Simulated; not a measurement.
# Sr7Tl: what a guessed cell relaxes into, part 3 of 3

The task: take a trial cell of Sr7Tl to zero force and stress.

DFT PBE, scalar-relativistic, plane waves, PAW. Earlier steps stand in the parts before.

**4. Final relaxation**

The end of the coarse run is made exact in the group found at a tolerance of 0.06 Å and reduced to its primitive cell.

The input, input.yaml:

```yaml
crystal:
  lattice:
    - [8.2993952187, 0.0, 0.0]
    - [-4.1496976093, 7.1874870954, 0.0]
    - [0.0, 0.0, 6.5833203216]
  atoms:
    - { symbol: Sr, position: [0.4992952901, 0.9985905801, 0.0] }
    - { symbol: Sr, position: [0.4992952901, 0.5007047099, 0.0] }
    - { symbol: Sr, position: [0.0014094199, 0.5007047099, 0.0] }
    - { symbol: Sr, position: [0.3232553338, 0.1616276669, 0.5] }
    - { symbol: Sr, position: [0.8383723331, 0.1616276669, 0.5] }
    - { symbol: Sr, position: [0.8383723331, 0.6767446662, 0.5] }
    - { symbol: Sr, position: [0.3333333333, 0.6666666667, 0.5] }
    - { symbol: Tl, position: [0.0, 0.0, 0.0] }
basis:
  ecutwfc: 420
kpoints:
  mp_grid: { grid: [6, 6, 6] }
hamiltonian:
  xc: pbe
scf:
  occupations: { method: gaussian, width: 0.1 }
output:
  forces: true
  stress: true
  eigenvalues: true
relax:
  adjacent_minimum: "off"
  f_tol: 0.01
  max_steps: 80
  cell: { stress_tol: 0.05 }
```

The run is started by

```bash
$ dft run input.yaml --threads 1 --pin off --max-ram 2560MiB --backend cpu --events-out ev --progress --plain --runs-dir out
```

The program printed:

```text
Warning: RAYON_NUM_THREADS=1 ignored (pool sized by the plan → 1); use --threads N
Engine: dft, x86_64-unknown-linux-gnu
Pseudopotentials: kind: paw
Pseudopotential: Sr, paw, valence charge 10, recommended cutoff 420 eV (normal), Sr.paw
Pseudopotential: Tl, paw, valence charge 13, recommended cutoff 420 eV (normal), Tl.paw
Functional definition: PBE
  parameter kappa = 0.804
  parameter beta = 0.06672455060314922
  exchange = pbe_x(kappa = kappa, mu = beta*pi^2/3)
  correlation = pbe_c(beta = beta)
Crystal: 8 atoms, lattice volume = 392.707 Å³
Basis set: ecut = 420 eV, 7679 PW (Γ), exchange–correlation on 120×120×90 points (8 copies of the dense FFT grid, shifted against one another)
Bands: 50, of which v1, the nominal top of the filled ones, is band 42 counted from 1 (41 counted from 0)
Symmetry: 12 space group operations
Space group: P-6m2 (ITA 187), of the structure as read, at distance tolerance 7.3e-5 Å
k-points: 28 of 216 (time reversal used)
Non-local potential: Sr, projectors of the file, l = 0: 3, l = 1: 2, l = 2: 2
Non-local potential: Tl, projectors of the file, l = 0: 2, l = 1: 2, l = 2: 2, l = 3: 1
PAW form: soft (Blöchl's): semilocal exchange-correlation on the pseudo side does not see the compensation charge
PAW one-centre angular grid: Sr, 110 points (default); XC on 64 Gauss nodes
PAW one-centre angular grid: Tl, 590 points (default); XC on 64 Gauss nodes
Initial density: superposition of atomic densities (neutral atoms: chi_scale 0, normalization atom), corrected by the library's trained network
Initial wavefunctions: pseudopotential atomic-orbital guess
Functional: x = pbe(κ = 0.804, μ = 0.2195149727645171), c = pbe(β = 0.06672455060314922)
SCF iter   1: F=—  HF=-36253.851659 eV  |F-HF|=—  |Δ(HF+E_count)|=         —  Δρ=1.37e-3  dr2=1.62e-2  ethr=1.77e-3  ⟨swp⟩=15.0  Hψ=7784  notcnv=0
preconditioner: auto → Kerker (q_TF=auto, 2.106 Å⁻¹)  [metal: Δε(μ)=0.015 eV  Ē_g=2.393 eV  σ=0.100 eV  W_gap=0.09  n_scr=70 (ndim 8)  ℏωp=7.7 eV  f_vac=0.000  D(μ)=9.75/eV (n_scr^D=70)]
SCF iter   2: F=—  HF=-36253.853528 eV  |F-HF|=—  |Δ(HF+E_count)|=   1.87e-3  Δρ=9.31e-4  dr2=8.65e-3  ethr=1.95e-5  ⟨swp⟩=2.6  Hψ=2650  notcnv=0  defer=4
SCF iter   3: F=—  HF=-36253.853001 eV  |F-HF|=—  |Δ(HF+E_count)|=   5.27e-4  Δρ=2.83e-4  dr2=4.41e-4  ethr=1.04e-5  ⟨swp⟩=2.0  Hψ=1599  notcnv=0  defer=4
SCF iter   4: F=—  HF=-36253.852955 eV  |F-HF|=—  |Δ(HF+E_count)|=   4.60e-5  Δρ=1.38e-4  dr2=9.72e-5  ethr=5.31e-7  ⟨swp⟩=2.5  Hψ=2402  notcnv=0  defer=4
SCF iter   5: F=—  HF=-36253.852496 eV  |F-HF|=—  |Δ(HF+E_count)|=   4.59e-4  Δρ=2.67e-5  dr2=5.36e-6  ethr=1.17e-7  ⟨swp⟩=2.0  Hψ=1568  notcnv=0  defer=4
SCF iter   6: F=—  HF=-36253.852496 eV  |F-HF|=—  |Δ(HF+E_count)|=   2.79e-7  Δρ=7.99e-6  dr2=4.31e-7  ethr=6.46e-9  ⟨swp⟩=3.0  Hψ=2810  notcnv=0  defer=5
SCF iter   7: F=-36253.852496 eV  HF=-36253.852496 eV  |F-HF|=1.27e-8  |Δ(HF+E_count)|=   1.85e-8  Δρ=1.99e-6  dr2=3.07e-8  ethr=1.20e-10  ⟨swp⟩=13.1  Hψ=7025  notcnv=0
SCF 1 converged in 7 iterations: F = -36253.852496 eV  dr2 = 3.07e-8
relax step   1: F+E_penalty+E_count = -36253.85249627 eV  Δ(F+E_penalty+E_count) = +0.000e0 eV  max|allowed force component| = 1.719e-2 eV/Å  Δτ_max = 0.0000 Å  P = +0.093 GPa  Ω = 392.707 Å³  (7 SCF iters, dr2 threshold 1.00e-7 eV, accepted)
Crystal: 8 atoms, lattice volume = 393.916 Å³
Basis set: ecut = 420 eV, 7691 PW (Γ), exchange–correlation on 120×120×90 points (8 copies of the dense FFT grid, shifted against one another)
Initial density: handed on by an earlier stage of this run
Initial wavefunctions: those handed on with the density
iter 1 solved again at ethr=5.69e-7 eV; its pass at ethr=3.10e-3 eV (dr2=4.72e-4 eV) is discarded
SCF iter   1: F=—  HF=-36253.853867 eV  |F-HF|=—  |Δ(HF+E_count)|=         —  Δρ=1.27e-4  dr2=4.96e-4  ethr=5.69e-7  ⟨swp⟩=3.0  Hψ=7816  notcnv=0
preconditioner: auto → Kerker (q_TF=auto, 2.105 Å⁻¹)  [metal: Δε(μ)=0.010 eV  Ē_g=2.395 eV  σ=0.100 eV  W_gap=0.06  n_scr=70 (ndim 8)  ℏωp=7.7 eV  f_vac=0.000  D(μ)=9.76/eV (n_scr^D=70)]
SCF iter   2: F=—  HF=-36253.853788 eV  |F-HF|=—  |Δ(HF+E_count)|=   7.91e-5  Δρ=7.39e-5  dr2=1.62e-4  ethr=5.69e-7  ⟨swp⟩=1.0  Hψ=1401  notcnv=0
SCF iter   3: F=—  HF=-36253.853780 eV  |F-HF|=—  |Δ(HF+E_count)|=   7.81e-6  Δρ=1.35e-5  dr2=1.52e-6  ethr=1.96e-7  ⟨swp⟩=2.0  Hψ=1576  notcnv=0
SCF iter   4: F=—  HF=-36253.853316 eV  |F-HF|=—  |Δ(HF+E_count)|=   4.64e-4  Δρ=6.68e-6  dr2=4.58e-7  ethr=1.83e-9  ⟨swp⟩=3.4  Hψ=2718  notcnv=0
SCF iter   5: F=-36253.853316 eV  HF=-36253.853316 eV  |F-HF|=1.28e-8  |Δ(HF+E_count)|=   2.85e-8  Δρ=1.80e-6  dr2=2.21e-8  ethr=7.17e-11  ⟨swp⟩=6.2  Hψ=6736  notcnv=0
SCF 2 converged in 5 iterations: F = -36253.853316 eV  dr2 = 2.21e-8
relax step   2: F+E_penalty+E_count = -36253.85331565 eV  Δ(F+E_penalty+E_count) = -8.194e-4 eV  max|allowed force component| = 4.224e-3 eV/Å  Δτ_max = 0.0035 Å  P = +0.054 GPa  Ω = 393.916 Å³  energy of the carried Pulay correction = -4.095e-5 eV  (5 SCF iters, dr2 threshold 5.95e-8 eV, accepted)
Crystal: 8 atoms, lattice volume = 395.804 Å³
Basis set: ecut = 420 eV, 7703 PW (Γ), exchange–correlation on 120×120×90 points (8 copies of the dense FFT grid, shifted against one another)
iter 1 solved again at ethr=4.98e-7 eV; its pass at ethr=3.10e-3 eV (dr2=4.13e-4 eV) is discarded
SCF iter   1: F=—  HF=-36253.854180 eV  |F-HF|=—  |Δ(HF+E_count)|=         —  Δρ=1.29e-4  dr2=3.16e-4  ethr=4.98e-7  ⟨swp⟩=3.2  Hψ=7780  notcnv=0
preconditioner: auto → Kerker (q_TF=auto, 2.103 Å⁻¹)  [metal: Δε(μ)=0.010 eV  Ē_g=2.389 eV  σ=0.100 eV  W_gap=0.06  n_scr=70 (ndim 8)  ℏωp=7.7 eV  f_vac=0.000  D(μ)=9.80/eV (n_scr^D=70)]
SCF iter   2: F=—  HF=-36253.854138 eV  |F-HF|=—  |Δ(HF+E_count)|=   4.19e-5  Δρ=7.52e-5  dr2=9.22e-5  ethr=3.80e-7  ⟨swp⟩=1.8  Hψ=1428  notcnv=0
SCF iter   3: F=—  HF=-36253.854138 eV  |F-HF|=—  |Δ(HF+E_count)|=   8.19e-7  Δρ=1.87e-5  dr2=2.50e-6  ethr=1.11e-7  ⟨swp⟩=2.0  Hψ=1630  notcnv=0
SCF iter   4: F=—  HF=-36253.853671 eV  |F-HF|=—  |Δ(HF+E_count)|=   4.67e-4  Δρ=8.72e-6  dr2=7.56e-7  ethr=3.02e-9  ⟨swp⟩=2.0  Hψ=1807  notcnv=0
SCF iter   5: F=—  HF=-36253.853671 eV  |F-HF|=—  |Δ(HF+E_count)|=   3.46e-8  Δρ=1.89e-6  dr2=2.42e-8  ethr=9.11e-10  ⟨swp⟩=2.0  Hψ=1643  notcnv=0
SCF iter   6: F=-36253.853671 eV  HF=-36253.853671 eV  |F-HF|=8.51e-10  |Δ(HF+E_count)|=   2.90e-9  Δρ=3.49e-7  dr2=1.52e-9  ethr=2.37e-11  ⟨swp⟩=7.5  Hψ=6202  notcnv=0
SCF 3 converged in 6 iterations: F = -36253.853671 eV  dr2 = 1.52e-9
relax step   3: F+E_penalty+E_count = -36253.85367104 eV  Δ(F+E_penalty+E_count) = -3.554e-4 eV  max|allowed force component| = 1.642e-3 eV/Å  Δτ_max = 0.0027 Å  P = -0.004 GPa  Ω = 395.804 Å³  energy of the carried Pulay correction = -1.046e-4 eV  (6 SCF iters, dr2 threshold 1.97e-8 eV, accepted)
Initial wavefunctions: pseudopotential atomic-orbital guess (no wavefunctions were taken with the density)
iter 1 solved again at ethr=1.48e-6 eV; its pass at ethr=3.10e-3 eV (dr2=1.23e-3 eV) is discarded
SCF iter   1: F=—  HF=-36253.854238 eV  |F-HF|=—  |Δ(HF+E_count)|=         —  Δρ=6.48e-6  dr2=6.24e-8  ethr=1.48e-6  ⟨swp⟩=4.9  Hψ=12039  notcnv=0
eigensolver tolerance schedule: the retry pair's looser diagonalisation over-reported the residual by 19686.99 of it (diagonalisation noise at an unbounded share of the residual, at the tolerance the schedule requests for it); recorded, not acted on — ethr = c·dr2/N_el stays at c = 1.0e-1
preconditioner: auto → Kerker (q_TF=auto, 2.103 Å⁻¹)  [metal: Δε(μ)=0.010 eV  Ē_g=2.391 eV  σ=0.100 eV  W_gap=0.06  n_scr=70 (ndim 8)  ℏωp=7.7 eV  f_vac=0.000  D(μ)=9.79/eV (n_scr^D=70)]
SCF iter   2: F=—  HF=-36253.853778 eV  |F-HF|=—  |Δ(HF+E_count)|=   4.60e-4  Δρ=3.00e-6  dr2=7.46e-9  ethr=7.52e-11  ⟨swp⟩=4.6  Hψ=4218  notcnv=0
SCF iter   3: F=—  HF=-36253.853778 eV  |F-HF|=—  |Δ(HF+E_count)|=   3.25e-8  Δρ=1.79e-6  dr2=2.88e-9  ethr=8.99e-12  ⟨swp⟩=2.0  Hψ=1497  notcnv=0
SCF iter   4: F=-36253.853778 eV  HF=-36253.853778 eV  |F-HF|=1.46e-11  |Δ(HF+E_count)|=   1.63e-8  Δρ=8.21e-8  dr2=6.04e-11  ethr=1.00e-12  ⟨swp⟩=7.8  Hψ=7633  notcnv=0
SCF 4 converged in 4 iterations: F = -36253.853778 eV  dr2 = 6.04e-11
relax step   4: F+E_penalty+E_count = -36253.85377841 eV  Δ(F+E_penalty+E_count) = -1.074e-4 eV  max|allowed force component| = 1.633e-3 eV/Å  Δτ_max = 0.0000 Å  P = -0.004 GPa  Ω = 395.804 Å³  stress off target by 6.50e-3 GPa  SCF on the basis re-selected at this cell (its energy is not comparable with the rows above)  (4 SCF iters)
basis re-selected at this cell: Δ(F+E_penalty+E_count) = -1.074e-4 eV, ΔP = +0.000 GPa vs the last step (what re-selecting the basis moved, of the pressure what is left beyond the Pulay correction that the steps carried, after the strain that the cell walked since its last selection, with what the two solves' SCF thresholds leave and, on support functions, any second-order correction that the steps lacked; it is no measure of the basis error at this ecutwfc). This SCF's stress stands 6.50e-3 GPa from its target on what of the cell is left free (relax.cell.stress_tol is 5.00e-2 GPa) and its largest allowed force component is 1.63e-3 eV/Å (relax.f_tol is 1.00e-2 eV/Å): within both
SCF converged after 4 iterations
Free energy (F): -36253.853778 eV
Harris-Foulkes:  -36253.853778 eV  (|F-HF|=1.46e-11)
Internal energy: -36253.804832 eV  (E = F + TS)
E sigma→0 (E₀):  -36253.829305 eV
Entropy (-TS):   -0.048946 eV (-6.118 meV/atom)
Fermi energy:    5.700740 eV
--- Per-component energies (eV) ---
  E_band       = -953.409998
  E_kinetic    = 2026.849961
  E_local      = -6437.880293  (includes V_loc(G=0)·N_el)
  E_nonlocal   = 1736.344661
  E_hartree    = 1769.305557
  E_xc         = -1429.975525
  E_vxc        = -1257.945366  (∫ρ·V_xc dr)
  E_paw        = -29028.250827  (= ΣΔE_a)
  E_vpaw       = -559.389842  (= ΣTr[D̂ρ^β])
  E_aug_tail   = 0.000025  (compensation charges beyond the density's cutoff)
  E_ewald      = -4890.198392
  E_smearing   = -0.048946  (= −TS)
  E_closure    = -0.000000  (closes the sum)
  Σ components = -36253.853778   (vs F -36253.853778, Δ=0.00e0)
--- Forces (eV/Å), atoms counted from 1 ---
  atom   1  Sr     0.00000000     0.00078479    -0.00000000
  atom   2  Sr     0.00067965    -0.00039239    -0.00000000
  atom   3  Sr    -0.00067965    -0.00039239     0.00000000
  atom   4  Sr    -0.00141415    -0.00081646     0.00000000
  atom   5  Sr     0.00141415    -0.00081646     0.00000000
  atom   6  Sr     0.00000000     0.00163292    -0.00000000
  atom   7  Sr     0.00000000    -0.00000000     0.00000000
  atom   8  Tl     0.00000000     0.00000000    -0.00000000
  max |Σ_I F_I| component: 9.25e-18 eV/Å
--- Stress (GPa, compression-positive) ---
       -0.006497       0.000000       0.000000
        0.000000      -0.006497      -0.000000
        0.000000       0.000000       0.001758
  P = ⅓ Tr σ = -0.0037 GPa (-0.037 kbar)
--- Band table (eV; the first three rows and the last of 28) ---
  k-point 0: bands = ["-30.8030", "-30.7888", "-30.7888", "-30.7839", "-30.7766", "-30.7766", "-30.6320", "-12.9147", "-12.9083", "-12.8678", "-12.8678", "-12.8561", "-12.8259", "-12.8259", "-12.8188", "-12.8188", "-12.7715", "-12.7365", "-12.7365", "-12.7343", "-12.7101", "-12.7101", "-12.7023", "-12.6975", "-12.6975", "-12.6076", "-12.5989", "-12.5989", "-5.4434", "-5.4434", "-5.4428", "-5.4352", "-5.4352", "-0.3105", "2.6584", "4.5022", "4.5022", "4.7736", "5.0539", "5.0956", "5.0956", "5.2234", "5.8741", "6.0150", "6.0150", "6.0298", "6.0298", "6.2743", "6.7512", "7.3897"]
  k-point 1: bands = ["-30.8021", "-30.7885", "-30.7885", "-30.7847", "-30.7769", "-30.7769", "-30.6320", "-12.9168", "-12.8950", "-12.8854", "-12.8854", "-12.8617", "-12.8344", "-12.8344", "-12.7971", "-12.7971", "-12.7670", "-12.7342", "-12.7342", "-12.7340", "-12.7084", "-12.7084", "-12.7069", "-12.6959", "-12.6959", "-12.6145", "-12.5997", "-12.5997", "-5.4433", "-5.4433", "-5.4427", "-5.4355", "-5.4355", "-0.2804", "2.6981", "4.4182", "4.5970", "4.5970", "4.9832", "5.0633", "5.0633", "5.3985", "5.9719", "5.9757", "5.9757", "6.0713", "6.0713", "6.4158", "6.6920", "7.2444"]
  k-point 2: bands = ["-30.8000", "-30.7878", "-30.7878", "-30.7867", "-30.7775", "-30.7775", "-30.6322", "-12.9145", "-12.9034", "-12.9034", "-12.8935", "-12.8546", "-12.8546", "-12.8414", "-12.7620", "-12.7620", "-12.7547", "-12.7498", "-12.7314", "-12.7314", "-12.7194", "-12.7089", "-12.7089", "-12.6929", "-12.6929", "-12.6245", "-12.6012", "-12.6012", "-5.4432", "-5.4432", "-5.4424", "-5.4361", "-5.4361", "-0.2178", "2.8017", "3.9547", "4.8376", "4.8582", "4.8582", "5.0025", "5.0025", "5.5537", "5.7967", "5.7967", "6.0559", "6.1283", "6.1283", "6.6709", "6.8225", "7.1129"]
  k-point 27: bands = ["-30.7951", "-30.7908", "-30.7875", "-30.7831", "-30.7828", "-30.7779", "-30.6325", "-12.8710", "-12.8642", "-12.8596", "-12.8538", "-12.8450", "-12.8319", "-12.8205", "-12.8130", "-12.8059", "-12.7738", "-12.7604", "-12.7416", "-12.7383", "-12.7362", "-12.7158", "-12.7130", "-12.7108", "-12.7051", "-12.6212", "-12.6196", "-12.6161", "-5.4416", "-5.4415", "-5.4413", "-5.4363", "-5.4363", "-0.1092", "3.6966", "3.8775", "3.8987", "4.0455", "4.1432", "5.5249", "5.6034", "5.8790", "5.9430", "6.0557", "6.2176", "6.5777", "6.7785", "6.8170", "6.8275", "6.8328"]
--- Relaxed structure (3 steps of the walk, 3 accepted, 1 SCFs on fresh bases) ---
  F+E_penalty+E_count = -36253.85377841 eV   max|allowed force component| = 1.633e-3 eV/Å   (the final SCF, on the basis selected at the relaxed cell)
  cell:  # Å, volume = 395.8044 Å³
    - [8.310316291710182, -2.890510306066219e-11, -1.0068173607218898e-18]
    - [-4.1551581458300575, 7.196945022119162, 5.034086803579138e-19]
    - [-7.986366495795545e-19, 1.6159679589622806e-33, 6.617818287220809]
  atoms:
    - { symbol: Sr, position: [0.49960597713320487, 0.9992119542664095, -4.372581370412164e-32] }
    - { symbol: Sr, position: [0.49960597713320487, 0.5003940228667952, -1.0871134586970256e-20] }
    - { symbol: Sr, position: [0.0007880457335905366, 0.5003940228667952, 1.0871134587013914e-20] }
    - { symbol: Sr, position: [0.3234454933594102, 0.16172274667970515, 0.5000000000000001] }
    - { symbol: Sr, position: [0.838277253320295, 0.16172274667970515, 0.5000000000000001] }
    - { symbol: Sr, position: [0.838277253320295, 0.6765545066405901, 0.5000000000000001] }
    - { symbol: Sr, position: [0.3333333333333333, 0.6666666666666667, 0.5000000000000001] }
    - { symbol: Tl, position: [5.8844253894606e-18, 1.0194643182543582e-18, -1.2437052406615084e-35] }
```

Run time: 2.3 min. Hardware: 1 thread of Intel Xeon at 2.80GHz (Skylake/Cascade Lake), shared host; peak memory 0.83 GiB.

The steps of the relaxation:

```csv
step,energy from step 1 (eV/cell),largest force component (eV/Å),pressure (GPa),volume (Å³)
1,0.0000,0.0172,0.09,392.71
2,-0.0008,0.0042,0.05,393.92
3,-0.0012,0.0016,0.00,395.80
4,-0.0013,0.0016,0.00,395.80
```

Step 1 is the start. Step 4 repeats the geometry before it on a plane-wave basis chosen anew for that cell, so its energy need not be comparable with the rows above.

|  | before | after | change |
| --- | --- | --- | --- |
| a (Å) | 8.299 | 8.310 | +0.1 % |
| b (Å) | 8.299 | 8.310 | +0.1 % |
| c (Å) | 6.583 | 6.618 | +0.5 % |
| volume (Å³/atom) | 49.09 | 49.48 | +0.8 % |
| shortest distance (Å) | 4.024 | 4.032 | +0.2 % |
| space group (0.01 Å) | P-6m2 | P-6m2 | same |

The run keeps the 12 symmetry operations of the start, so it could not have lowered the symmetry.

**5. Changed: xc r2scan, chi_scale 0.3, ecutwfc left out**

The input, input.yaml:

```yaml
crystal:
  lattice:
    - [8.3103162917, 0.0, 0.0]
    - [-4.1551581458, 7.1969450221, 0.0]
    - [0.0, 0.0, 6.6178182872]
  atoms:
    - { symbol: Sr, position: [0.4996059771, 0.9992119543, 0.0] }
    - { symbol: Sr, position: [0.4996059771, 0.5003940229, 0.0] }
    - { symbol: Sr, position: [0.0007880457, 0.5003940229, 0.0] }
    - { symbol: Sr, position: [0.3234454934, 0.1617227467, 0.5] }
    - { symbol: Sr, position: [0.8382772533, 0.1617227467, 0.5] }
    - { symbol: Sr, position: [0.8382772533, 0.6765545066, 0.5] }
    - { symbol: Sr, position: [0.3333333333, 0.6666666667, 0.5] }
    - { symbol: Tl, position: [0.0, 0.0, 0.0] }
kpoints:
  mp_grid: { grid: [6, 6, 6] }
hamiltonian:
  xc: r2scan
scf:
  occupations: { method: gaussian, width: 0.1 }
  initial_density: { chi_scale: 0.3 }
output:
  forces: true
  eigenvalues: true
  stress: true
```

The run is started by

```bash
$ dft run input.yaml --threads 1 --pin off --max-ram 2560MiB --backend cpu --events-out ev --progress --plain --runs-dir out
```

The program printed (excerpt; [...] marks lines left out):

```text
Warning: RAYON_NUM_THREADS=1 ignored (pool sized by the plan → 1); use --threads N
[...]
[... 1 set-up line as earlier in the session ...]
Pseudopotential: Sr, paw, valence charge 10, recommended cutoff 500 eV (meta_gga), Sr.paw
Pseudopotential: Tl, paw, valence charge 13, recommended cutoff 500 eV (meta_gga), Tl.paw
Functional definition: r2SCAN
[...]
Crystal: 8 atoms, lattice volume = 395.804 Å³
[...]
  atom   5  Sr     0.04484715    -0.02589251     0.00000000
  atom   6  Sr     0.00000000     0.05178502     0.00000000
  atom   7  Sr    -0.00000000     0.00000000     0.00000000
  atom   8  Tl     0.00000000     0.00000000     0.00000000
[...]
--- Stress (GPa, compression-positive) ---
        0.153768      -0.000000       0.000000
       -0.000000       0.153768       0.000000
        0.000000       0.000000       0.012328
  P = ⅓ Tr σ = 0.1066 GPa (1.066 kbar)
--- Band table (eV; the first three rows and the last of 28) ---
[...]
```

Run time: 88 s. Hardware: 1 thread of Intel Xeon at 2.80GHz (Skylake/Cascade Lake), shared host; peak memory 1.5 GiB.

```
    run     ending   energy change  pressure (GPa)  gap (eV)  force (eV/Å)  cycles     time
 step 4  converged               -             0.0      0.00          0.00       -  2.3 min
variant  converged  not comparable             0.1      0.00          0.05      11     88 s
```

A change of functional puts the total energy on another scale; the largest force goes from 0.00 to 0.05 eV/Å. The cutoff changed too.

**6. Summary of results**

What follows sums up all 3 parts. Changes of volume or cell count from the first structure of part 1.

```
                              quantity                                                                       value
symmetry at the end (tolerance 0.05 Å)                                                 space group P-6m2 (No. 187)
                     conventional cell  a = 8.310 Å, b = 8.310 Å, c = 6.618 Å, α = 90.00°, β = 90.00°, γ = 120.00°
                                volume                                                               49.48 Å³/atom
              energy over the elements                                                               -0.02 eV/atom
                       gap on the mesh                                                                none (metal)
```

In words: The space group P-6m2 (No. 187) is kept, and the volume per atom grows by 32.8 % from the first guess. The formation energy of this structure is too near zero to say whether it is bound against the elements. No finished test with a distortion of lower symmetry is shown, so the end may be a saddle point. The runs treat Tl without spin-orbit coupling.
